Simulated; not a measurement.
# Excited configurations of Ce

Aim: excitation energies and quantum defects of the outer electron of Ce, by total-energy differences.

Method: Dirac Kohn-Sham, PBE, spin-unpolarised, spherical densities, finite nucleus; open shells are shared between the two j in proportion to 2j + 1. Code: a radial shooting solver on a logarithmic mesh, Libxc functionals.

### Step 1. Starting point

- element: cerium (Z = 58)
- charge: 0
- electrons: 58
- configuration: [Xe] 4f1 5d1 6s2
- nuclear rms radius: 4.8771 fm

Outer shells as boxes (Hund's rule):

Ce
```
[Xe] core
4f [↑ ][  ][  ][  ][  ][  ][  ]
5d [↑ ][  ][  ][  ][  ]
6s [↑↓]
```

### Step 2. Ground configuration: [Xe] 4f1 5d1 6s2

The run's settings:

```text
Z 58
configuration [Xe] 4f1 5d1 6s2
relativity Dirac
functional pbe,pbe
spin unpolarised
j_filling average
nucleus finite rms 4.8771 fm
c 137.035999084
```

### Step 3. The ion: [Xe] 4f1 5d2

Input: that of step 2 with these lines changed.

```diff
@@ -1,3 +1,3 @@
 Z 58
-configuration [Xe] 4f1 5d1 6s2
+configuration [Xe] 4f1 5d2
 relativity Dirac
```

### Step 4. Outer electron in 5f: [Xe] 4f1 5d2 5f1

Input: that of step 3 with these lines changed.

```diff
@@ -1,3 +1,3 @@
 Z 58
-configuration [Xe] 4f1 5d2
+configuration [Xe] 4f1 5d2 5f1
 relativity Dirac
```

### Step 5. Outer electron in 6s: [Xe] 4f1 5d2 6s1

Input: that of step 4 with these lines changed.

```diff
@@ -1,3 +1,3 @@
 Z 58
-configuration [Xe] 4f1 5d2 5f1
+configuration [Xe] 4f1 5d2 6s1
 relativity Dirac
```

### Step 6. Outer electron in 6p: [Xe] 4f1 5d2 6p1

Input: that of step 5 with these lines changed.

```diff
@@ -1,3 +1,3 @@
 Z 58
-configuration [Xe] 4f1 5d2 6s1
+configuration [Xe] 4f1 5d2 6p1
 relativity Dirac
```

### Step 7. Outer electron in 6d: [Xe] 4f1 5d2 6d1

Input: that of step 6 with these lines changed.

```diff
@@ -1,3 +1,3 @@
 Z 58
-configuration [Xe] 4f1 5d2 6p1
+configuration [Xe] 4f1 5d2 6d1
 relativity Dirac
```

### Step 8. Outer electron in 6f: [Xe] 4f1 5d2 6f1

Input: that of step 7 with these lines changed.

```diff
@@ -1,3 +1,3 @@
 Z 58
-configuration [Xe] 4f1 5d2 6d1
+configuration [Xe] 4f1 5d2 6f1
 relativity Dirac
```

### Step 9. Outer electron in 7s: [Xe] 4f1 5d2 7s1

Input: that of step 8 with these lines changed.

```diff
@@ -1,3 +1,3 @@
 Z 58
-configuration [Xe] 4f1 5d2 6f1
+configuration [Xe] 4f1 5d2 7s1
 relativity Dirac
```

### Step 10. Outer electron in 7p: [Xe] 4f1 5d2 7p1

Input: that of step 9 with these lines changed.

```diff
@@ -1,3 +1,3 @@
 Z 58
-configuration [Xe] 4f1 5d2 7s1
+configuration [Xe] 4f1 5d2 7p1
 relativity Dirac
```

### Step 11. Outer electron in 7d: [Xe] 4f1 5d2 7d1

Input: that of step 10 with these lines changed.

```diff
@@ -1,3 +1,3 @@
 Z 58
-configuration [Xe] 4f1 5d2 7p1
+configuration [Xe] 4f1 5d2 7d1
 relativity Dirac
```

### Step 12. Outer electron in 7f: [Xe] 4f1 5d2 7f1

Input: that of step 11 with these lines changed.

```diff
@@ -1,3 +1,3 @@
 Z 58
-configuration [Xe] 4f1 5d2 7d1
+configuration [Xe] 4f1 5d2 7f1
 relativity Dirac
```

**Question.** What will these runs give? Wanted: for each run, outer orbital; excitation; binding; n*; quantum defect; <r>.

As calculated:

```
outer orbital  excitation (eV)  binding (eV)     n*  quantum defect  <r> (bohr)
           5f            5.316         0.924  3.838           1.162       16.97
           6s            0.895         5.346  1.595           4.405       4.543
           6p            3.077         3.163  2.074           3.926       6.282
           6d            4.779         1.461  3.052           2.948       11.81
           6f            5.595         0.645  4.593           1.407       28.65
           7s            4.223         2.017  2.597           4.403       10.79
           7p            4.729         1.511  3.001           3.999       13.74
           7d            5.330         0.910  3.867           3.133       21.73
           7f            5.770         0.470  5.381           1.619       42.79
```

In words: Binding is E(ion) − E, and n* = 1/√(2·binding) in atomic units. The Δ-SCF energy to the ion that was run is 6.240 eV (NIST's first ionisation energy, to the ion's ground state: 5.539 eV, measured). Mean quantum defects: f 1.40, s 4.40, p 3.96, d 3.04. They fall with l, since high-l orbitals stay out of the core. Self-interaction in the functional shifts them, so they are the method's values and not measured ones. Spin polarisation and multiplet splitting are left out, so open shells lie too high by an amount that depends on their filling. Sharing an open shell by 2j + 1 raises it above the true ground level by a part of the spin-orbit splitting, which enters the differences from NIST.

**Sources of the measured values.**

From NIST: ionisation energy of Ce 5.5386 eV.

Run times: 11 timed runs behind this took 0.21 to 0.62 s of wall time each (median 0.27 s), on one thread (processor not recorded).
